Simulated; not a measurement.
# ZnS: energy over two strains, part 2 of 2

How does the energy of ZnS (P6_3mc, No. 186; 8 atoms in the cell) change over two coordinates at once? A grid of runs gives the map.

DFT PBE, scalar-relativistic, plane waves, PAW. The steps go on from the part before.

## Step 10: The run at (−2 %, −4 %)

File input.yaml:

```yaml
crystal:
  lattice:
    - [3.7696391871, 0.0, 0.0]
    - [-1.8848195935, 3.197978742, 0.0]
    - [0.0, 0.0, 12.5895364177]
  atoms:
    - { symbol: Zn, position: [0.0, 0.0, 4.92057e-05] }
    - { symbol: Zn, position: [0.0, 0.0, 0.5000492057] }
    - { symbol: Zn, position: [0.3333333333, 0.6666666667, 0.2500242903] }
    - { symbol: Zn, position: [0.6666666667, 0.3333333333, 0.7500242903] }
    - { symbol: S, position: [0.0, 0.0, 0.1872905901] }
    - { symbol: S, position: [0.0, 0.0, 0.6872905901] }
    - { symbol: S, position: [0.3333333333, 0.6666666667, 0.4376359138] }
    - { symbol: S, position: [0.6666666667, 0.3333333333, 0.9376359138] }
basis:
  ecutwfc: 520.0
kpoints:
  mp_grid: { grid: [9, 9, 2] }
hamiltonian:
  xc: pbe
scf:
  occupations: { method: gaussian, width: 0.05 }
output:
  forces: true
  stress: true
  eigenvalues: true
  write_density: true
  write_potential: true
  elf: true
  volumetric_format: npy
```

Run with:

```bash
$ dft run input.yaml --threads 2 --pin off --max-ram 4096MiB --backend cpu --events-out ev --progress --plain --runs-dir out
```

The log of the run (excerpt; [...] marks lines left out):

```text
[...]
SCF converged after 7 iterations
Free energy (F): -16890.741646 eV
[...]
E sigma→0 (E₀):  -16890.741646 eV
Fermi energy:    7.496607 eV
[...]
--- Forces (eV/Å), atoms counted from 1 ---
  atom   1  Zn     0.00000000     0.14271098     0.24470274
  atom   2  Zn    -0.00000000    -0.14271098     0.24470274
  atom   3  Zn     0.00000000     0.13665801     0.23451139
  atom   4  Zn    -0.00000000    -0.13665801     0.23451139
  atom   5  S     -0.00000000    -0.14181063    -0.23753882
  atom   6  S      0.00000000     0.14181063    -0.23753882
  atom   7  S      0.00000000     0.17065683    -0.24167564
  atom   8  S     -0.00000000    -0.17065683    -0.24167564
[...]
--- Stress (GPa, compression-positive) ---
        5.274218       0.000000       0.000000
        0.000000       7.904047       0.000000
        0.000000       0.000000       1.842895
  P = ⅓ Tr σ = 5.0071 GPa (50.071 kbar)
--- Band table (eV; the first three rows and the last of 50) ---
[...]
```

Run time: 24 s. Hardware: 2 threads of Arm Neoverse V2, shared host; peak memory 0.62 GiB.

The maps below are laid out on this run's own conventional cell (a, b, c = 3.770, 6.396, 12.590 Å).

Density in a lattice plane of the grid's cell (edges 6.40 and 12.59 Å, at 0.000 of the third edge), which holds Zn and S.

Ten even steps from ' ' (0.01 e/Å³) to '@' (45.94 e/Å³):
```
                        
                        
                        
                        
                %%      
                        
                        
                        
                        
@@                      
                        
                        
                        
                        
        %%              
                        
                        
                        
                        
@@                      
```
Columns run along the first of these edges and rows up along the second, over one cell in 12 and 20 even steps from the bottom left corner. Atoms in the plane (fractional): Zn at (0.00, 1.00), Zn at (0.00, 0.50), Zn at (0.67, 0.75), Zn at (0.33, 0.25), S at (0.00, 0.81), S at (0.00, 0.31), S at (0.67, 0.56), S at (0.33, 0.06).

ELF in the same plane.

Ten even steps from '0' (0.00) to '9' (0.83):
```
011343100012
873000000047
797100011289
088200121289
996100200049
431000121113
000000378730
110001897982
121002980982
002001799940
021000134311
874000000037
798211000179
098212100288
994000200169
431112100013
003787300000
128979810001
128908920012
004999710020
```
Columns run along the first of these edges and rows up along the second, over one cell in 12 and 20 even steps from the bottom left corner. Atoms in the plane (fractional): Zn at (0.00, 1.00), Zn at (0.00, 0.50), Zn at (0.67, 0.75), Zn at (0.33, 0.25), S at (0.00, 0.81), S at (0.00, 0.31), S at (0.67, 0.56), S at (0.33, 0.06).

Both are smooth fields of the valence electrons: close to the nuclei they are not physical.

The highest ELF values outside the cores: 0.90 on the S–Zn line, 0.8 Å from S.

That is 24.6 meV/atom from the zero.

## Step 11: Point (0 %, 2 %)

input.yaml: that of step 10 with these lines changed.

```diff
@@ -2,4 +2,4 @@
   lattice:
-    - [3.7696391871, 0.0, 0.0]
-    - [-1.8848195935, 3.197978742, 0.0]
+    - [3.8465705991, 0.0, 0.0]
+    - [-1.9232852995, 3.3978524134, 0.0]
     - [0.0, 0.0, 12.5895364177]
@@ -26,5 +26 @@
   eigenvalues: true
-  write_density: true
-  write_potential: true
-  elf: true
-  volumetric_format: npy
```

Run with:

```bash
$ dft run input.yaml --threads 2 --pin off --max-ram 4096MiB --backend cpu --events-out ev --progress --plain --runs-dir out
```

The log of the run (excerpt; [...] marks lines left out):

```text
[...]
SCF converged after 7 iterations
Free energy (F): -16890.911909 eV
[...]
E sigma→0 (E₀):  -16890.911909 eV
Fermi energy:    6.257687 eV
[...]
--- Forces (eV/Å), atoms counted from 1 ---
  atom   1  Zn    -0.00000000    -0.06542572    -0.04772696
  atom   2  Zn     0.00000000     0.06542572    -0.04772696
  atom   3  Zn    -0.00000000    -0.05865836    -0.04595507
  atom   4  Zn     0.00000000     0.05865836    -0.04595507
  atom   5  S      0.00000000     0.06468530     0.04521532
  atom   6  S     -0.00000000    -0.06468530     0.04521532
  atom   7  S     -0.00000000    -0.09399779     0.04845987
  atom   8  S      0.00000000     0.09399779     0.04845987
[...]
--- Stress (GPa, compression-positive) ---
       -0.732503      -0.000000       0.000000
       -0.000000      -2.562277       0.000000
        0.000000       0.000000      -0.500992
  P = ⅓ Tr σ = -1.2653 GPa (-12.653 kbar)
--- Band table (eV; the first three rows and the last of 50) ---
[...]
```

Wall time 19 s (2 threads of Arm Neoverse V2, shared host); peak memory 0.64 GiB.

That is 3.3 meV/atom from the zero.

## Step 12: Grid point (−2 %, 0 %)

input.yaml: that of step 11 with these lines changed.

```diff
@@ -2,4 +2,4 @@
   lattice:
-    - [3.8465705991, 0.0, 0.0]
-    - [-1.9232852995, 3.3978524134, 0.0]
+    - [3.7696391871, 0.0, 0.0]
+    - [-1.8848195935, 3.3312278562, 0.0]
     - [0.0, 0.0, 12.5895364177]
```

Run with:

```bash
$ dft run input.yaml --threads 2 --pin off --max-ram 4096MiB --backend cpu --events-out ev --progress --plain --runs-dir out
```

The log of the run (excerpt; [...] marks lines left out):

```text
Warning: RAYON_NUM_THREADS=2 ignored (pool sized by the plan → 2); use --threads N
[...]
Pseudopotentials: kind: paw
Pseudopotential: Zn, paw, valence charge 12, recommended cutoff 420 eV (normal), Zn.paw
Pseudopotential: S, paw, valence charge 6, recommended cutoff 420 eV (normal), S.paw
Functional definition: PBE
[...]
Crystal: 8 atoms, lattice volume = 158.093 Å³
Basis set: ecut = 520 eV, 4241 PW (Γ), exchange–correlation on 60×60×192 points (8 copies of the dense FFT grid, shifted against one another)
Bands: 44, of which v1, the nominal top of the filled ones, is band 36 counted from 1 (35 counted from 0)
Symmetry: 4 space group operations
Space group: Cmc21 (ITA 36), of the structure as read, at distance tolerance 5.4e-5 Å
k-points: 50 of 162
[...]
SCF iter   1: F=—  HF=-16890.906150 eV  |F-HF|=—  |Δ(HF+E_count)|=         —  Δρ=6.59e-4  dr2=8.75e-4  ethr=1.77e-3  ⟨swp⟩=8.7  Hψ=9784  notcnv=0
[...]
SCF iter   7: F=-16890.907760 eV  HF=-16890.907760 eV  |F-HF|=1.20e-8  |Δ(HF+E_count)|=   6.02e-8  Δρ=4.07e-6  dr2=1.78e-8  ethr=1.39e-10  ⟨swp⟩=8.5  Hψ=9081  notcnv=0
[...]
SCF converged after 7 iterations
Free energy (F): -16890.907760 eV
[...]
E sigma→0 (E₀):  -16890.907760 eV
Fermi energy:    6.860815 eV
[...]
--- Forces (eV/Å), atoms counted from 1 ---
  atom   1  Zn    -0.00000000    -0.09700635     0.07338962
  atom   2  Zn     0.00000000     0.09700635     0.07338962
  atom   3  Zn    -0.00000000    -0.09055841     0.06898042
  atom   4  Zn     0.00000000     0.09055841     0.06898042
  atom   5  S      0.00000000     0.09622299    -0.07119891
  atom   6  S     -0.00000000    -0.09622299    -0.07119891
  atom   7  S     -0.00000000    -0.12513442    -0.07116821
  atom   8  S      0.00000000     0.12513442    -0.07116821
[...]
--- Stress (GPa, compression-positive) ---
        3.081937      -0.000000      -0.000000
       -0.000000       0.898624       0.000000
       -0.000000       0.000000       0.565174
  P = ⅓ Tr σ = 1.5152 GPa (15.152 kbar)
--- Band table (eV; the first three rows and the last of 50) ---
[...]
```

Run time: 17 s. Hardware: 2 threads of Arm Neoverse V2, shared host; peak memory 0.63 GiB.

Energy on the map's scale: 3.8 meV/atom.

## Step 13: Point (−2 %, −2 %)

input.yaml: that of step 12 with these lines changed.

```diff
@@ -3,3 +3,3 @@
     - [3.7696391871, 0.0, 0.0]
-    - [-1.8848195935, 3.3312278562, 0.0]
+    - [-1.8848195935, 3.2646032991, 0.0]
     - [0.0, 0.0, 12.5895364177]
```

Run with:

```bash
$ dft run input.yaml --threads 2 --pin off --max-ram 4096MiB --backend cpu --events-out ev --progress --plain --runs-dir out
```

The log of the run (excerpt; [...] marks lines left out):

```text
[...]
SCF converged after 7 iterations
Free energy (F): -16890.859197 eV
[...]
E sigma→0 (E₀):  -16890.859197 eV
Fermi energy:    7.155977 eV
[...]
--- Forces (eV/Å), atoms counted from 1 ---
  atom   1  Zn    -0.00000000    -0.00000000     0.14821399
  atom   2  Zn     0.00000000     0.00000000     0.14821399
  atom   3  Zn    -0.00000000    -0.00000000     0.14076974
  atom   4  Zn     0.00000000     0.00000000     0.14076974
  atom   5  S      0.00000000     0.00000000    -0.14336630
  atom   6  S     -0.00000000    -0.00000000    -0.14336630
  atom   7  S     -0.00000000    -0.00000000    -0.14561494
  atom   8  S      0.00000000     0.00000000    -0.14561494
[...]
--- Stress (GPa, compression-positive) ---
        4.112169      -0.000000      -0.000000
       -0.000000       4.112169       0.000000
       -0.000000      -0.000000       1.166294
  P = ⅓ Tr σ = 3.1302 GPa (31.302 kbar)
--- Band table (eV; the first three rows and the last of 24) ---
[...]
```

Run time: 8.1 s. Hardware: 2 threads of Arm Neoverse V2, shared host; peak memory 0.49 GiB.

Energy on the map's scale: 9.9 meV/atom.

## Step 14: Energy over the grid

25 points were computed. Energies in meV/atom, from the relaxed crystal:

| normal strain along y (%) ↓, normal strain along x (%) → | −4 | −2 | 0 | 2 | 4 |
| --- | --- | --- | --- | --- | --- |
| 4 | 20.1 | 12.4 | 12.5 | 19.3 | 31.8 |
| 2 | 14.8 | 5.0 | 3.3 | 8.4 | 19.3 |
| 0 | 16.0 | 3.8 | 0.0 | 3.3 | 12.6 |
| −2 | 24.6 | 9.9 | 3.8 | 5.1 | 12.6 |
| −4 | 42.0 | 24.6 | 16.0 | 15.1 | 20.6 |

The pressure (GPa) at each point:

| normal strain along y (%) ↓, normal strain along x (%) → | −4 | −2 | 0 | 2 | 4 |
| --- | --- | --- | --- | --- | --- |
| 4 | 0.4 | −1.1 | −2.4 | −3.5 | −4.4 |
| 2 | 1.8 | 0.1 | −1.3 | −2.5 | −3.5 |
| 0 | 3.3 | 1.5 | 0.0 | −1.3 | −2.4 |
| −2 | 5.0 | 3.1 | 1.5 | 0.1 | −1.1 |
| −4 | 7.0 | 5.0 | 3.3 | 1.8 | 0.5 |

The band gap on the k-mesh (eV) at each point:

| normal strain along y (%) ↓, normal strain along x (%) → | −4 | −2 | 0 | 2 | 4 |
| --- | --- | --- | --- | --- | --- |
| 4 | 1.84 | 1.84 | 1.83 | 1.78 | 1.69 |
| 2 | 1.97 | 1.97 | 1.94 | 1.88 | 1.78 |
| 0 | 2.09 | 2.08 | 2.05 | 1.95 | 1.84 |
| −2 | 2.20 | 2.19 | 2.08 | 1.98 | 1.88 |
| −4 | 2.30 | 2.21 | 2.11 | 2.01 | 1.92 |

## Step 15: Outcome

The summary covers parts 1 to 2.

| quantity | value |
| --- | --- |
| lowest point | (0 %, 0 %), 0.0 meV/atom |
| highest computed point | (−4 %, −4 %), 42.0 meV/atom above the lowest |
| pressure (GPa) | −4.4 at (4 %, 4 %) to 7.0 at (−4 %, −4 %); 0.0 at the lowest point |
| band gap on the k-mesh (eV) | 1.69 at (4 %, 4 %) to 2.30 at (−4 %, −4 %); 2.05 at the lowest point |
| time for all points | 7 min on 2 threads, shared host |
| step 8, run with hubbard.sites [{species: Zn, l: p, u_eff: 20.0}] (against step 7) | converged, 11 SCF cycles; not a sound result |

What this shows: The lowest computed point is at (0 %, 0 %), which is the relaxed crystal itself. No other kind of well shows on this grid. The highest computed point, (−4 %, −4 %), lies 42.0 meV/atom above the lowest. Round the minimum the valley is somewhat tilted: raising normal strain along x shifts the best value of normal strain along y downwards (coupling k₁₂/√(k₁₁k₂₂) about 0.3). With the other coordinates free, the energies away from the reference would be the same or lower.
